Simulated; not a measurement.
## Molecular dynamics of Ga8PN8

Input file:

```yaml
accuracy: low
crystal:
  lattice:
    - [0.0, 4.507001, 4.507001]
    - [4.507001, 0.0, 4.507001]
    - [4.507001, 4.507001, 0.0]
  atoms:
    - { symbol: Ga, position: [-0.01530837, 0.01502958, 0.01471348] }
    - { symbol: "N", position: [0.40727969, 0.36447962, 0.36464864] }
    - { symbol: Ga, position: [-0.00713514, -0.00509149, 0.52200397] }
    - { symbol: "N", position: [0.36398015, 0.38900818, 0.88226468] }
    - { symbol: Ga, position: [-0.00723294, 0.52229952, -0.00484164] }
    - { symbol: "N", position: [0.36410283, 0.88217242, 0.38885131] }
    - { symbol: Ga, position: [0.07746077, 0.42232219, 0.42244413] }
    - { symbol: "N", position: [0.34555439, 0.89929485, 0.89892595] }
    - { symbol: Ga, position: [0.48380832, 0.01582528, 0.01567517] }
    - { symbol: "N", position: [0.86324371, 0.3644745, 0.36466272] }
    - { symbol: Ga, position: [0.48945414, -0.00512474, 0.52208366] }
    - { symbol: "N", position: [0.84999942, 0.36517506, 0.93413497] }
    - { symbol: Ga, position: [0.48900406, 0.52240052, -0.00488975] }
    - { symbol: "N", position: [0.85054201, 0.93325618, 0.364963] }
    - { symbol: Ga, position: [0.49092454, 0.50886057, 0.50895634] }
    - { symbol: "N", position: [0.85543798, 0.89921661, 0.89887701] }
    - { symbol: P, position: [0.85018143, 0.64897456, 0.64965156] }
basis:
  ecutwfc: 420.0
kpoints:
  mp_grid: { grid: [3, 3, 3] }
hamiltonian:
  xc: pbe
  dispersion: d3bj
  pseudopotentials: { kind: paw, paw: { folder: soft_1 } }
scf:
  occupations: { method: fermi_dirac, width: 0.15 }
  lower_state_search: "off"
md:
  timestep: 1
  n_steps: 110
  ensemble: nvt_langevin
  temperature: 1500.0
  initial_velocities: maxwell_boltzmann
  seed: 45507
  friction: 0.05
```

Command:

```bash
$ dft run input.yaml --threads 2 --pin off --max-ram 5120MiB --backend cpu --events-out ev --progress --plain --runs-dir out
```

It starts from a relaxed structure.

Output, in part (one step line in 2):

```
md step     0: t =     0.00 fs  T =  1411.8 K  F+E_penalty+E_count = -34094.02025515 eV  E_kin = 3.102240 eV  (15 SCF iters)
md step     2: t =     2.00 fs  T =  1522.8 K  F+E_penalty+E_count = -34093.88041046 eV  E_kin = 3.346143 eV  (10 SCF iters)
md step     4: t =     4.00 fs  T =  1532.3 K  F+E_penalty+E_count = -34093.51167664 eV  E_kin = 3.367134 eV  (10 SCF iters)
md step     6: t =     6.00 fs  T =  1381.7 K  F+E_penalty+E_count = -34093.00090466 eV  E_kin = 3.036084 eV  (9 SCF iters)
md step     8: t =     8.00 fs  T =  1268.1 K  F+E_penalty+E_count = -34092.51457087 eV  E_kin = 2.786480 eV  (8 SCF iters)
md step    10: t =    10.00 fs  T =  1002.8 K  F+E_penalty+E_count = -34092.10932280 eV  E_kin = 2.203593 eV  (10 SCF iters)
md step    12: t =    12.00 fs  T =   779.3 K  F+E_penalty+E_count = -34091.75915230 eV  E_kin = 1.712457 eV  (8 SCF iters)
md step    14: t =    14.00 fs  T =   689.3 K  F+E_penalty+E_count = -34091.53441342 eV  E_kin = 1.514652 eV  (8 SCF iters)
md step    16: t =    16.00 fs  T =  1016.9 K  F+E_penalty+E_count = -34091.37783149 eV  E_kin = 2.234509 eV  (8 SCF iters)
md step    18: t =    18.00 fs  T =  1116.4 K  F+E_penalty+E_count = -34091.25373723 eV  E_kin = 2.453127 eV  (8 SCF iters)
md step    20: t =    20.00 fs  T =  1185.1 K  F+E_penalty+E_count = -34091.20625883 eV  E_kin = 2.604157 eV  (9 SCF iters)
md step    22: t =    22.00 fs  T =  1192.6 K  F+E_penalty+E_count = -34091.20952036 eV  E_kin = 2.620597 eV  (7 SCF iters)
md step    24: t =    24.00 fs  T =  1249.8 K  F+E_penalty+E_count = -34091.26982270 eV  E_kin = 2.746345 eV  (8 SCF iters)
md step    26: t =    26.00 fs  T =  1583.0 K  F+E_penalty+E_count = -34091.37971712 eV  E_kin = 3.478621 eV  (7 SCF iters)
md step    28: t =    28.00 fs  T =  1666.7 K  F+E_penalty+E_count = -34091.43437952 eV  E_kin = 3.662542 eV  (8 SCF iters)
md step    30: t =    30.00 fs  T =  1897.2 K  F+E_penalty+E_count = -34091.42670382 eV  E_kin = 4.169007 eV  (10 SCF iters)
md step    32: t =    32.00 fs  T =  1558.4 K  F+E_penalty+E_count = -34091.31770579 eV  E_kin = 3.424562 eV  (7 SCF iters)
md step    34: t =    34.00 fs  T =  1300.8 K  F+E_penalty+E_count = -34091.23578178 eV  E_kin = 2.858387 eV  (7 SCF iters)
md step    36: t =    36.00 fs  T =  1325.0 K  F+E_penalty+E_count = -34091.20493245 eV  E_kin = 2.911666 eV  (8 SCF iters)
md step    38: t =    38.00 fs  T =   971.7 K  F+E_penalty+E_count = -34091.23525457 eV  E_kin = 2.135286 eV  (7 SCF iters)
md step    40: t =    40.00 fs  T =  1104.0 K  F+E_penalty+E_count = -34091.35704639 eV  E_kin = 2.426034 eV  (9 SCF iters)
md step    42: t =    42.00 fs  T =  1220.6 K  F+E_penalty+E_count = -34091.45524250 eV  E_kin = 2.682190 eV  (7 SCF iters)
md step    44: t =    44.00 fs  T =  1355.0 K  F+E_penalty+E_count = -34091.61568477 eV  E_kin = 2.977449 eV  (7 SCF iters)
md step    46: t =    46.00 fs  T =  1209.3 K  F+E_penalty+E_count = -34091.84757617 eV  E_kin = 2.657248 eV  (8 SCF iters)
md step    48: t =    48.00 fs  T =  1137.2 K  F+E_penalty+E_count = -34092.04316596 eV  E_kin = 2.498917 eV  (8 SCF iters)
md step    50: t =    50.00 fs  T =  1264.4 K  F+E_penalty+E_count = -34092.16654694 eV  E_kin = 2.778441 eV  (9 SCF iters)
md step    52: t =    52.00 fs  T =  1400.6 K  F+E_penalty+E_count = -34092.23089442 eV  E_kin = 3.077811 eV  (8 SCF iters)
md step    54: t =    54.00 fs  T =  1610.4 K  F+E_penalty+E_count = -34092.20226774 eV  E_kin = 3.538765 eV  (7 SCF iters)
md step    56: t =    56.00 fs  T =  1512.6 K  F+E_penalty+E_count = -34092.06250190 eV  E_kin = 3.323847 eV  (8 SCF iters)
md step    58: t =    58.00 fs  T =  1462.9 K  F+E_penalty+E_count = -34091.83125666 eV  E_kin = 3.214521 eV  (8 SCF iters)
md step    60: t =    60.00 fs  T =  1080.6 K  F+E_penalty+E_count = -34091.58903409 eV  E_kin = 2.374639 eV  (9 SCF iters)
md step    62: t =    62.00 fs  T =   940.2 K  F+E_penalty+E_count = -34091.39864948 eV  E_kin = 2.065929 eV  (8 SCF iters)
md step    64: t =    64.00 fs  T =  1017.0 K  F+E_penalty+E_count = -34091.28698363 eV  E_kin = 2.234716 eV  (8 SCF iters)
md step    66: t =    66.00 fs  T =  1267.2 K  F+E_penalty+E_count = -34091.16575907 eV  E_kin = 2.784615 eV  (8 SCF iters)
md step    68: t =    68.00 fs  T =  1051.7 K  F+E_penalty+E_count = -34091.03481069 eV  E_kin = 2.311046 eV  (8 SCF iters)
md step    70: t =    70.00 fs  T =   829.2 K  F+E_penalty+E_count = -34091.00066737 eV  E_kin = 1.822157 eV  (10 SCF iters)
md step    72: t =    72.00 fs  T =   904.0 K  F+E_penalty+E_count = -34091.05866470 eV  E_kin = 1.986567 eV  (8 SCF iters)
md step    74: t =    74.00 fs  T =   915.3 K  F+E_penalty+E_count = -34091.15991066 eV  E_kin = 2.011306 eV  (8 SCF iters)
md step    76: t =    76.00 fs  T =   898.6 K  F+E_penalty+E_count = -34091.27173708 eV  E_kin = 1.974625 eV  (8 SCF iters)
md step    78: t =    78.00 fs  T =  1149.6 K  F+E_penalty+E_count = -34091.37366302 eV  E_kin = 2.526113 eV  (8 SCF iters)
md step    80: t =    80.00 fs  T =  1284.6 K  F+E_penalty+E_count = -34091.39217489 eV  E_kin = 2.822796 eV  (10 SCF iters)
md step    82: t =    82.00 fs  T =  1445.1 K  F+E_penalty+E_count = -34091.48844158 eV  E_kin = 3.175387 eV  (7 SCF iters)
md step    84: t =    84.00 fs  T =  1598.2 K  F+E_penalty+E_count = -34091.67719707 eV  E_kin = 3.511892 eV  (7 SCF iters)
md step    86: t =    86.00 fs  T =  1375.0 K  F+E_penalty+E_count = -34091.81640683 eV  E_kin = 3.021444 eV  (7 SCF iters)
md step    88: t =    88.00 fs  T =  1459.7 K  F+E_penalty+E_count = -34091.90105597 eV  E_kin = 3.207666 eV  (8 SCF iters)
md step    90: t =    90.00 fs  T =  1546.7 K  F+E_penalty+E_count = -34091.91030906 eV  E_kin = 3.398813 eV  (10 SCF iters)
md step    92: t =    92.00 fs  T =  1452.3 K  F+E_penalty+E_count = -34091.84420281 eV  E_kin = 3.191369 eV  (8 SCF iters)
md step    94: t =    94.00 fs  T =  1503.0 K  F+E_penalty+E_count = -34091.75440895 eV  E_kin = 3.302693 eV  (8 SCF iters)
md step    96: t =    96.00 fs  T =  1524.5 K  F+E_penalty+E_count = -34091.70074118 eV  E_kin = 3.349955 eV  (8 SCF iters)
md step    98: t =    98.00 fs  T =  1472.1 K  F+E_penalty+E_count = -34091.69018608 eV  E_kin = 3.234821 eV  (8 SCF iters)
md step   100: t =   100.00 fs  T =  1082.0 K  F+E_penalty+E_count = -34091.65361973 eV  E_kin = 2.377645 eV  (9 SCF iters)
md step   102: t =   102.00 fs  T =  1388.0 K  F+E_penalty+E_count = -34091.51310447 eV  E_kin = 3.050066 eV  (7 SCF iters)
md step   104: t =   104.00 fs  T =  1468.6 K  F+E_penalty+E_count = -34091.34165159 eV  E_kin = 3.227035 eV  (8 SCF iters)
md step   106: t =   106.00 fs  T =  1330.9 K  F+E_penalty+E_count = -34091.15083732 eV  E_kin = 2.924556 eV  (7 SCF iters)
md step   108: t =   108.00 fs  T =  1352.2 K  F+E_penalty+E_count = -34090.96684268 eV  E_kin = 2.971423 eV  (7 SCF iters)
md step   110: t =   110.00 fs  T =  1321.5 K  F+E_penalty+E_count = -34090.85713010 eV  E_kin = 2.903906 eV  (9 SCF iters)
```

The run went to its last step. The mean temperature of the second half is 15 % below the set value. A run of 0.11 ps of so small a system gives no equilibrium averages. Limits of this set-up: coarse k mesh, odd electron count without spin, a small cell, in which the defect meets its images, low accuracy level.

Mean squared displacements from the first frame to the last, about the centre of mass: Ga 0.05 Å², N 0.06 Å², P 0.53 Å².

Last frame:

```xyz
17
Lattice="0.0000 4.5070 4.5070 4.5070 0.0000 4.5070 4.5070 4.5070 0.0000" Properties=species:S:1:pos:R:3
Ga -0.029 0.233 -0.331
N 3.106 3.478 3.463
Ga 2.233 2.217 -0.127
N 5.623 5.444 3.279
Ga 2.374 0.034 2.250
N 5.883 3.337 5.752
Ga 3.856 2.188 2.310
N 8.057 5.650 5.602
Ga 0.093 2.168 2.319
N 3.321 5.330 5.331
Ga 2.214 4.595 2.226
N 5.757 8.362 5.217
Ga 2.242 1.895 4.408
N 5.854 5.676 7.715
Ga 4.549 4.264 4.582
N 8.031 7.779 7.837
P 5.593 6.935 5.996
```

Time of the run: 20 min on 2 threads of Intel(R) Xeon(R) Platinum 8259CL CPU @ 2.50GHz (Skylake/Cascade Lake) (shared host), peak memory 0.85 GiB.
